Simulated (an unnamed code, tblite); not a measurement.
# Mn tetrabenzoporphyrin (C₃₆H₂₀MnN₄): which spin state is lowest, part 3 of 4

Is the quartet the ground state of Mn tetrabenzoporphyrin (C₃₆H₂₀MnN₄)? Other spin states are computed and compared level by level.

unnamed code, Gaussian basis; as each input shows. Earlier steps stand in the parts before.

### Step 13. Relaxing the doublet

Contents of in.yaml:

```yaml
crystal:
  periodic: [false, false, false]
  atoms:
    - {symbol: C, position_ang: [0.697031, 6.662079, -0.002384]}
    - {symbol: C, position_ang: [-0.722188, 6.659374, -0.001573]}
    - {symbol: C, position_ang: [-1.440528, 5.461740, -0.001854]}
    - {symbol: C, position_ang: [-0.717027, 4.252080, -0.002610]}
    - {symbol: C, position_ang: [0.701568, 4.254694, -0.003253]}
    - {symbol: C, position_ang: [1.420181, 5.467315, -0.003275]}
    - {symbol: C, position_ang: [1.109005, 2.867313, -0.002927]}
    - {symbol: C, position_ang: [2.433268, 2.438131, -0.002326]}
    - {symbol: C, position_ang: [2.848009, 1.118443, -0.001277]}
    - {symbol: N, position_ang: [2.013114, 0.002964, -0.001093]}
    - {symbol: C, position_ang: [2.851727, -1.109605, -0.000080]}
    - {symbol: C, position_ang: [2.441237, -2.430624, -0.000822]}
    - {symbol: C, position_ang: [1.118032, -2.863215, -0.001836]}
    - {symbol: N, position_ang: [0.002280, -2.040855, -0.001356]}
    - {symbol: C, position_ang: [-1.110596, -2.867544, -0.001263]}
    - {symbol: C, position_ang: [-2.434928, -2.438630, 0.000590]}
    - {symbol: C, position_ang: [-2.849643, -1.118849, 0.001880]}
    - {symbol: N, position_ang: [-2.014621, -0.003539, 0.000340]}
    - {symbol: C, position_ang: [-2.852979, 1.109147, 0.001013]}
    - {symbol: C, position_ang: [-2.442590, 2.430202, -0.000506]}
    - {symbol: C, position_ang: [-1.119530, 2.863188, -0.002093]}
    - {symbol: N, position_ang: [-0.003830, 2.040700, -0.002475]}
    - {symbol: C, position_ang: [-4.248862, 0.699386, 0.003542]}
    - {symbol: C, position_ang: [-5.456085, 1.419067, 0.005297]}
    - {symbol: C, position_ang: [-6.656753, 0.696853, 0.008086]}
    - {symbol: C, position_ang: [-6.654741, -0.716973, 0.009226]}
    - {symbol: C, position_ang: [-5.452224, -1.436097, 0.007137]}
    - {symbol: C, position_ang: [-4.246824, -0.713330, 0.004338]}
    - {symbol: C, position_ang: [-0.702941, -4.254903, -0.002489]}
    - {symbol: C, position_ang: [-1.421319, -5.467604, -0.002937]}
    - {symbol: C, position_ang: [-0.698094, -6.662477, -0.003895]}
    - {symbol: C, position_ang: [0.720985, -6.659711, -0.004344]}
    - {symbol: C, position_ang: [1.439088, -5.461812, -0.003728]}
    - {symbol: C, position_ang: [0.715670, -4.252187, -0.002920]}
    - {symbol: C, position_ang: [4.247565, -0.699520, 0.001136]}
    - {symbol: C, position_ang: [5.454971, -1.419035, 0.002788]}
    - {symbol: C, position_ang: [6.655333, -0.696556, 0.003437]}
    - {symbol: C, position_ang: [6.653027, 0.717345, 0.002016]}
    - {symbol: C, position_ang: [5.450460, 1.436182, 0.000387]}
    - {symbol: C, position_ang: [4.245130, 0.713104, 0.000130]}
    - {symbol: H, position_ang: [1.232688, 7.623438, -0.002082]}
    - {symbol: H, position_ang: [-1.261407, 7.618742, -0.000819]}
    - {symbol: H, position_ang: [-2.541096, 5.469437, -0.001227]}
    - {symbol: H, position_ang: [2.520707, 5.479713, -0.003677]}
    - {symbol: H, position_ang: [3.212480, 3.211945, -0.002495]}
    - {symbol: H, position_ang: [3.222320, -3.202453, -0.000790]}
    - {symbol: H, position_ang: [-3.214045, -3.212526, 0.001262]}
    - {symbol: H, position_ang: [-3.223929, 3.201793, -0.000085]}
    - {symbol: H, position_ang: [-5.467443, 2.519648, 0.004702]}
    - {symbol: H, position_ang: [-7.616237, 1.235786, 0.009678]}
    - {symbol: H, position_ang: [-7.612716, -1.258543, 0.011373]}
    - {symbol: H, position_ang: [-5.460929, -2.536698, 0.007990]}
    - {symbol: H, position_ang: [-2.521832, -5.480949, -0.002576]}
    - {symbol: H, position_ang: [-1.234823, -7.623254, -0.004572]}
    - {symbol: H, position_ang: [1.261370, -7.618436, -0.005315]}
    - {symbol: H, position_ang: [2.539665, -5.470078, -0.004108]}
    - {symbol: H, position_ang: [5.465784, -2.519614, 0.003927]}
    - {symbol: H, position_ang: [7.615109, -1.234972, 0.004681]}
    - {symbol: H, position_ang: [7.611147, 1.258733, 0.002626]}
    - {symbol: H, position_ang: [5.458339, 2.536777, -0.000240]}
    - {symbol: Mn, position_ang: [-0.000535, -0.000333, -0.001180]}
basis:
  gaussian: {orbitals: def2-SVP, fitting: {mean_field: def2-universal-jkfit}}
magnetization: {spin_polarized: true, initial_magnetization: 1}
hamiltonian: {xc: pbe, dispersion: d4}
scf: {lower_state_search: "off"}
output: {orbitals: {seedname: orbitals}}
relax: {f_tol: 0.03, max_steps: 70}
```

Run with:

```bash
$ dft run in.yaml --threads 4 --pin off --events-out ev --progress --plain --max-ram 46080MiB --backend cuda --devices 0, --max-vram 37GiB
```

Log:

```text
Functional definition: PBE
  name "PBE"
  cite "Perdew, Burke & Ernzerhof, Phys. Rev. Lett. 77, 3865 (1996) doi:10.1103/PhysRevLett.77.3865"
  parent pbe
  parameter kappa = 0.804
  parameter beta = 0.06672455060314922
  exchange = pbe_x(kappa = kappa, mu = beta*pi^2/3)
  correlation = pbe_c(beta = beta)
these checks for a lower state are left out or cut short: stability, starts, cluster_reference, orbital_swaps, neighbouring_geometries, increment
3632 factors; integrals over basis functions are off by at most 2.1e-1 eV
mean field evaluation 1: about -74793.8418 eV, gradient 9.8e1 eV
mean field evaluation 2: about -74388.7644 eV, gradient 2.9e2 eV
mean field evaluation 4: about -74543.1221 eV, gradient 2.4e2 eV
mean field evaluation 8: about -74847.1179 eV, gradient 6.5e0 eV
mean field evaluation 16: about -74847.4348 eV, gradient 6.8e-2 eV
mean field evaluation 32: about -74847.4488 eV, gradient 8.8e-5 eV
mean field -74847.44880581 eV, -2750.5930101905 hartree, gradient 1.7e-6 eV, S^2 1.761117; 0 other end points of the search recorded, 0 dependent functions left out
the calculation of the forces begins
reference -74847.44890243 eV, -2750.5930137411 hartree; 145, 144 occupied and 546, 547 virtual orbitals, 3632 factors
relax step   1: F+E_penalty+E_count = -74850.63054429 eV  Δ(F+E_penalty+E_count) = +0.000e0 eV  max|allowed force component| = 2.763e-1 eV/Å  Δτ_max = 0.0000 Å  (196 SCF iters, accepted)
these checks for a lower state are left out or cut short: stability, starts, cluster_reference, orbital_swaps, neighbouring_geometries, increment
3632 factors; integrals over basis functions are off by at most 2.1e-1 eV
mean field -74847.45593530 eV, -2750.5932721946 hartree, gradient 2.9e-6 eV, S^2 1.759859; 0 other end points of the search recorded, 0 dependent functions left out
the calculation of the forces begins
reference -74847.45603208 eV, -2750.5932757510 hartree; 145, 144 occupied and 546, 547 virtual orbitals, 3632 factors
relax step   2: F+E_penalty+E_count = -74850.63777211 eV  Δ(F+E_penalty+E_count) = -7.228e-3 eV  max|allowed force component| = 1.303e-1 eV/Å  Δτ_max = 0.0171 Å  (65 SCF iters, accepted)
these checks for a lower state are left out or cut short: stability, starts, cluster_reference, orbital_swaps, neighbouring_geometries, increment
3632 factors; integrals over basis functions are off by at most 2.1e-1 eV
mean field -74847.45816614 eV, -2750.5933541765 hartree, gradient 9.2e-6 eV, S^2 1.758736; 0 other end points of the search recorded, 0 dependent functions left out
the calculation of the forces begins
reference -74847.45826308 eV, -2750.5933577387 hartree; 145, 144 occupied and 546, 547 virtual orbitals, 3632 factors
relax step   3: F+E_penalty+E_count = -74850.64006170 eV  Δ(F+E_penalty+E_count) = -2.290e-3 eV  max|allowed force component| = 3.208e-2 eV/Å  Δτ_max = 0.0202 Å  (60 SCF iters, accepted)
these checks for a lower state are left out or cut short: stability, starts, cluster_reference, orbital_swaps, neighbouring_geometries, increment
3632 factors; integrals over basis functions are off by at most 2.1e-1 eV
mean field -74847.45871783 eV, -2750.5933744506 hartree, gradient 5.5e-6 eV, S^2 1.758718; 0 other end points of the search recorded, 0 dependent functions left out
the calculation of the forces begins
reference -74847.45881478 eV, -2750.5933780134 hartree; 145, 144 occupied and 546, 547 virtual orbitals, 3632 factors
relax step   4: F+E_penalty+E_count = -74850.64051403 eV  Δ(F+E_penalty+E_count) = -4.523e-4 eV  max|allowed force component| = 2.234e-2 eV/Å  Δτ_max = 0.0105 Å  (53 SCF iters, accepted)
these checks for a lower state are left out or cut short: stability, starts, cluster_reference, orbital_swaps, neighbouring_geometries, increment
3632 factors; integrals over basis functions are off by at most 2.1e-1 eV
mean field evaluation 64: about -74847.4569 eV, gradient 5.2e-1 eV
mean field -74847.45896712 eV, -2750.5933836119 hartree, gradient 4.9e-6 eV, S^2 1.758745; 0 other end points of the search recorded, 0 dependent functions left out
the calculation of the forces begins
reference -74847.45906408 eV, -2750.5933871751 hartree; 145, 144 occupied and 546, 547 virtual orbitals, 3632 factors
relax step   5: F+E_penalty+E_count = -74850.64072250 eV  Δ(F+E_penalty+E_count) = -2.085e-4 eV  max|allowed force component| = 1.348e-2 eV/Å  Δτ_max = 0.0108 Å  (51 SCF iters, accepted)
Total energy: -74850.64081946 eV, -2750.7103145286 hartree
Atom 0 at     0.696928     6.660652    -0.016448 Å, force     0.003178    -0.001220    -0.001044 eV/Å
Atom 1 at    -0.720406     6.658322    -0.015733 Å, force    -0.003211    -0.001366    -0.000999 eV/Å
Atom 2 at    -1.439235     5.459065    -0.011261 Å, force     0.000616     0.003662    -0.001308 eV/Å
Atom 3 at    -0.716181     4.251032    -0.008886 Å, force     0.001586    -0.003512     0.001707 eV/Å
Atom 4 at     0.700632     4.253364    -0.009597 Å, force    -0.001457    -0.003501     0.001653 eV/Å
Atom 5 at     1.419704     5.463770    -0.012701 Å, force    -0.000650     0.003669    -0.001369 eV/Å
Atom 6 at     1.106060     2.860897     0.003488 Å, force    -0.006400     0.003040     0.000056 eV/Å
Atom 7 at     2.430328     2.437791     0.010946 Å, force     0.003606    -0.004751     0.000664 eV/Å
Atom 8 at     2.851438     1.115742     0.013961 Å, force     0.000699     0.009720     0.005339 eV/Å
Atom 9 at     2.020703     0.003257    -0.000384 Å, force    -0.013483    -0.000190     0.000085 eV/Å
Atom 10 at     2.855140    -1.106467    -0.014512 Å, force     0.000396    -0.009474    -0.005476 eV/Å
Atom 11 at     2.438408    -2.429902    -0.013011 Å, force     0.003744     0.004384    -0.000593 eV/Å
Atom 12 at     1.115552    -2.857418    -0.006282 Å, force    -0.006526    -0.002479     0.000283 eV/Å
Atom 13 at     0.002653    -2.031335    -0.013336 Å, force     0.000233    -0.003488     0.001573 eV/Å
Atom 14 at    -1.107500    -2.861073    -0.005479 Å, force     0.006215    -0.002975     0.000202 eV/Å
Atom 15 at    -2.431773    -2.437950    -0.011218 Å, force    -0.003647     0.004534    -0.000590 eV/Å
Atom 16 at    -2.852896    -1.115906    -0.012263 Å, force    -0.000384    -0.009469    -0.005490 eV/Å
Atom 17 at    -2.022139    -0.003418     0.001335 Å, force     0.013104     0.000020    -0.000018 eV/Å
Atom 18 at    -2.856565     1.106303     0.016495 Å, force    -0.000346     0.009456     0.005386 eV/Å
Atom 19 at    -2.439843     2.429742     0.013239 Å, force    -0.003764    -0.004633     0.000686 eV/Å
Atom 20 at    -1.116995     2.857236     0.004581 Å, force     0.006460     0.002763    -0.000010 eV/Å
Atom 21 at    -0.004095     2.031171     0.012217 Å, force    -0.000102     0.003680    -0.001809 eV/Å
Atom 22 at    -4.251726     0.700171     0.019271 Å, force    -0.004053    -0.004322    -0.002097 eV/Å
Atom 23 at    -5.460723     1.419042     0.037468 Å, force     0.003956     0.000349    -0.002507 eV/Å
Atom 24 at    -6.659332     0.696512     0.022548 Å, force    -0.001808    -0.001767     0.000858 eV/Å
Atom 25 at    -6.657006    -0.718810    -0.008085 Å, force    -0.001884     0.001815    -0.000764 eV/Å
Atom 26 at    -5.456037    -1.437329    -0.026346 Å, force     0.003951    -0.000407     0.002232 eV/Å
Atom 27 at    -4.249401    -0.714425    -0.011478 Å, force    -0.004196     0.004293     0.002262 eV/Å
Atom 28 at    -0.702081    -4.253553     0.005744 Å, force     0.001411     0.003347    -0.001720 eV/Å
Atom 29 at    -1.421161    -5.463963     0.007169 Å, force     0.000575    -0.003329     0.001295 eV/Å
Atom 30 at    -0.698390    -6.660843     0.009434 Å, force    -0.002718     0.001048     0.001152 eV/Å
Atom 31 at     0.718953    -6.658514     0.008942 Å, force     0.002831     0.001125     0.001116 eV/Å
Atom 32 at     1.437789    -5.459265     0.006161 Å, force    -0.000679    -0.003361     0.001390 eV/Å
Atom 33 at     0.714730    -4.251225     0.005244 Å, force    -0.001397     0.003399    -0.001796 eV/Å
Atom 34 at     4.250307    -0.700348    -0.014913 Å, force     0.004019     0.004481     0.002211 eV/Å
Atom 35 at     5.459325    -1.419231    -0.030705 Å, force    -0.003680    -0.000424     0.002226 eV/Å
Atom 36 at     6.657916    -0.696715    -0.013579 Å, force     0.001758     0.001665    -0.000797 eV/Å
Atom 37 at     6.655552     0.718606     0.016844 Å, force     0.001660    -0.001552     0.000835 eV/Å
Atom 38 at     5.454553     1.437147     0.032697 Å, force    -0.003539     0.000352    -0.002643 eV/Å
Atom 39 at     4.247947     0.714257     0.015627 Å, force     0.003886    -0.004472    -0.002010 eV/Å
Atom 40 at     1.233662     7.621446    -0.020290 Å, force     0.000062    -0.000129    -0.000089 eV/Å
Atom 41 at    -1.260308     7.617339    -0.019019 Å, force    -0.000048    -0.000073    -0.000116 eV/Å
Atom 42 at    -2.539881     5.467471    -0.009681 Å, force     0.000474     0.000221    -0.000110 eV/Å
Atom 43 at     2.520318     5.475797    -0.012250 Å, force    -0.000471     0.000230    -0.000075 eV/Å
Atom 44 at     3.207158     3.214316     0.007022 Å, force    -0.000853     0.000097     0.000623 eV/Å
Atom 45 at     3.217806    -3.203856    -0.009632 Å, force    -0.000866    -0.000042    -0.000627 eV/Å
Atom 46 at    -3.208593    -3.214487    -0.007334 Å, force     0.000853    -0.000053    -0.000582 eV/Å
Atom 47 at    -3.219251     3.203685     0.010060 Å, force     0.000895     0.000091     0.000616 eV/Å
Atom 48 at    -5.472658     2.519413     0.061373 Å, force     0.000166    -0.000396     0.001608 eV/Å
Atom 49 at    -7.619638     1.233990     0.034613 Å, force     0.000223    -0.000253     0.000764 eV/Å
Atom 50 at    -7.615539    -1.259502    -0.017366 Å, force     0.000248     0.000288    -0.000906 eV/Å
Atom 51 at    -5.464373    -2.537736    -0.050145 Å, force     0.000211     0.000413    -0.001572 eV/Å
Atom 52 at    -2.521776    -5.475964     0.006497 Å, force     0.000480    -0.000329     0.000112 eV/Å
Atom 53 at    -1.235091    -7.621659     0.011929 Å, force    -0.000230     0.000177     0.000037 eV/Å
Atom 54 at     1.258819    -7.617555     0.011069 Å, force     0.000187     0.000145     0.000030 eV/Å
Atom 55 at     2.538435    -5.467656     0.004735 Å, force    -0.000459    -0.000287     0.000066 eV/Å
Atom 56 at     5.471322    -2.519607    -0.054364 Å, force    -0.000289     0.000395    -0.001557 eV/Å
Atom 57 at     7.618236    -1.234213    -0.023621 Å, force    -0.000244     0.000264    -0.000881 eV/Å
Atom 58 at     7.614067     1.259292     0.027970 Å, force    -0.000186    -0.000288     0.000834 eV/Å
Atom 59 at     5.462875     2.537556     0.056406 Å, force    -0.000296    -0.000414     0.001649 eV/Å
Atom 60 at    -0.000729    -0.000066    -0.000065 Å, force     0.000184    -0.000169    -0.000001 eV/Å
Dipole moment:    -0.000002     0.000073     0.000162 e Å
Checks for a lower state left out: stability, starts, cluster_reference, orbital_swaps, neighbouring_geometries, increment
```

It took 79 s on 1 × H100 (card shared with other runs) with 4 threads of AMD EPYC 7R13, shared host; peak host memory 1.4 GiB.

Relaxation path:

```
step  energy from step 1 (eV)  largest force component (eV/Å)
   1                   0.0000                          0.2763
   2                  -0.0072                          0.1303
   3                  -0.0095                          0.0321
   4                  -0.0100                          0.0223
   5                  -0.0102                          0.0135
```

The force was under the threshold of 0.03 eV/Å already at step 4, but the program went on to step 5.

Distances of close pairs at the start and the end, largest changes first:

```
    bond  before (Å)  after (Å)  change (Å)
N22–Mn61       2.041      2.031      -0.010
N14–Mn61       2.041      2.031      -0.009
N10–Mn61       2.014      2.021      +0.008
N18–Mn61       2.014      2.021      +0.007
  C9–N10       1.393      1.389      -0.005
 C17–N18       1.393      1.389      -0.005
 N10–C11       1.393      1.389      -0.005
 N18–C19       1.393      1.389      -0.005
```

### Step 14. Doublet, GFN1-xTB

Tight binding, by tblite at 300 K electronic temperature and without a spin-polarisation term:

```python
tblite.interface.Calculator('GFN1-xTB', numbers, positions, charge=0, uhf=1).singlepoint()
```

Energy -2776.6976 eV.

### Step 15. Doublet, GFN2-xTB

Tight binding, by tblite at 300 K electronic temperature and without a spin-polarisation term:

```python
tblite.interface.Calculator('GFN2-xTB', numbers, positions, charge=0, uhf=1).singlepoint()
```

Energy -2773.9365 eV.

### Step 16. Doublet, PBE0-D4/def2-TZVP

Contents of in.yaml:

```yaml
crystal:
  periodic: [false, false, false]
  atoms:
    - {symbol: C, position_ang: [0.696928, 6.660652, -0.016448]}
    - {symbol: C, position_ang: [-0.720406, 6.658322, -0.015733]}
    - {symbol: C, position_ang: [-1.439235, 5.459065, -0.011261]}
    - {symbol: C, position_ang: [-0.716181, 4.251032, -0.008886]}
    - {symbol: C, position_ang: [0.700632, 4.253364, -0.009597]}
    - {symbol: C, position_ang: [1.419704, 5.463770, -0.012701]}
    - {symbol: C, position_ang: [1.106060, 2.860897, 0.003488]}
    - {symbol: C, position_ang: [2.430328, 2.437791, 0.010946]}
    - {symbol: C, position_ang: [2.851438, 1.115742, 0.013961]}
    - {symbol: N, position_ang: [2.020703, 0.003257, -0.000384]}
    - {symbol: C, position_ang: [2.855140, -1.106467, -0.014512]}
    - {symbol: C, position_ang: [2.438408, -2.429902, -0.013011]}
    - {symbol: C, position_ang: [1.115552, -2.857418, -0.006282]}
    - {symbol: N, position_ang: [0.002653, -2.031335, -0.013336]}
    - {symbol: C, position_ang: [-1.107500, -2.861073, -0.005479]}
    - {symbol: C, position_ang: [-2.431773, -2.437950, -0.011218]}
    - {symbol: C, position_ang: [-2.852896, -1.115906, -0.012263]}
    - {symbol: N, position_ang: [-2.022139, -0.003418, 0.001335]}
    - {symbol: C, position_ang: [-2.856565, 1.106303, 0.016495]}
    - {symbol: C, position_ang: [-2.439843, 2.429742, 0.013239]}
    - {symbol: C, position_ang: [-1.116995, 2.857236, 0.004581]}
    - {symbol: N, position_ang: [-0.004095, 2.031171, 0.012217]}
    - {symbol: C, position_ang: [-4.251726, 0.700171, 0.019271]}
    - {symbol: C, position_ang: [-5.460723, 1.419042, 0.037468]}
    - {symbol: C, position_ang: [-6.659332, 0.696512, 0.022548]}
    - {symbol: C, position_ang: [-6.657006, -0.718810, -0.008085]}
    - {symbol: C, position_ang: [-5.456037, -1.437329, -0.026346]}
    - {symbol: C, position_ang: [-4.249401, -0.714425, -0.011478]}
    - {symbol: C, position_ang: [-0.702081, -4.253553, 0.005744]}
    - {symbol: C, position_ang: [-1.421161, -5.463963, 0.007169]}
    - {symbol: C, position_ang: [-0.698390, -6.660843, 0.009434]}
    - {symbol: C, position_ang: [0.718953, -6.658514, 0.008942]}
    - {symbol: C, position_ang: [1.437789, -5.459265, 0.006161]}
    - {symbol: C, position_ang: [0.714730, -4.251225, 0.005244]}
    - {symbol: C, position_ang: [4.250307, -0.700348, -0.014913]}
    - {symbol: C, position_ang: [5.459325, -1.419231, -0.030705]}
    - {symbol: C, position_ang: [6.657916, -0.696715, -0.013579]}
    - {symbol: C, position_ang: [6.655552, 0.718606, 0.016844]}
    - {symbol: C, position_ang: [5.454553, 1.437147, 0.032697]}
    - {symbol: C, position_ang: [4.247947, 0.714257, 0.015627]}
    - {symbol: H, position_ang: [1.233662, 7.621446, -0.020290]}
    - {symbol: H, position_ang: [-1.260308, 7.617339, -0.019019]}
    - {symbol: H, position_ang: [-2.539881, 5.467471, -0.009681]}
    - {symbol: H, position_ang: [2.520318, 5.475797, -0.012250]}
    - {symbol: H, position_ang: [3.207158, 3.214316, 0.007022]}
    - {symbol: H, position_ang: [3.217806, -3.203856, -0.009632]}
    - {symbol: H, position_ang: [-3.208593, -3.214487, -0.007334]}
    - {symbol: H, position_ang: [-3.219251, 3.203685, 0.010060]}
    - {symbol: H, position_ang: [-5.472658, 2.519413, 0.061373]}
    - {symbol: H, position_ang: [-7.619638, 1.233990, 0.034613]}
    - {symbol: H, position_ang: [-7.615539, -1.259502, -0.017366]}
    - {symbol: H, position_ang: [-5.464373, -2.537736, -0.050145]}
    - {symbol: H, position_ang: [-2.521776, -5.475964, 0.006497]}
    - {symbol: H, position_ang: [-1.235091, -7.621659, 0.011929]}
    - {symbol: H, position_ang: [1.258819, -7.617555, 0.011069]}
    - {symbol: H, position_ang: [2.538435, -5.467656, 0.004735]}
    - {symbol: H, position_ang: [5.471322, -2.519607, -0.054364]}
    - {symbol: H, position_ang: [7.618236, -1.234213, -0.023621]}
    - {symbol: H, position_ang: [7.614067, 1.259292, 0.027970]}
    - {symbol: H, position_ang: [5.462875, 2.537556, 0.056406]}
    - {symbol: Mn, position_ang: [-0.000729, -0.000066, -0.000065]}
basis:
  gaussian: {orbitals: def2-TZVP, fitting: {mean_field: def2-universal-jkfit}, initial_orbitals: start.molden}
magnetization: {spin_polarized: true, initial_magnetization: 1}
hamiltonian: {xc: pbe0, dispersion: d4}
scf: {omitted_lower_state_checks: [starts]}
output: {orbitals: {seedname: orbitals}}
```

Launched as before.

Log, shortened:

```text
Functional definition: PBE0
  name "PBE0"
  cite "Adamo & Barone, J. Chem. Phys. 110, 6158 (1999) doi:10.1063/1.478522"
  cite "Perdew, Burke & Ernzerhof, Phys. Rev. Lett. 77, 3865 (1996) doi:10.1103/PhysRevLett.77.3865"
  parent pbe
[...]
3632 factors; integrals over basis functions are off by at most 3.9e-1 eV
[...]
mean field -74899.44602887 eV, -2752.5038728929 hartree, gradient 6.2e-6 eV, S^2 1.757856; 0 other end points of the search recorded, 0 dependent functions left out
reference -74899.44611209 eV, -2752.5038759512 hartree; 145, 144 occupied and 1260, 1261 virtual orbitals, 3632 factors
Total energy: -74902.20973569 eV, -2752.6054372455 hartree
Checks for a lower state left out: starts
```

Wall time 63 s (1 × H100 (card shared with other runs) with 4 threads of AMD EPYC 7R13, shared host); peak host memory 2.5 GiB.

Report: HOMO -5.00 eV, LUMO -2.62 eV (over both spins); ⟨S²⟩ 1.758 (pure: 0.75). Doubts: spin contamination.

(Part 3 of 4 ends here.)
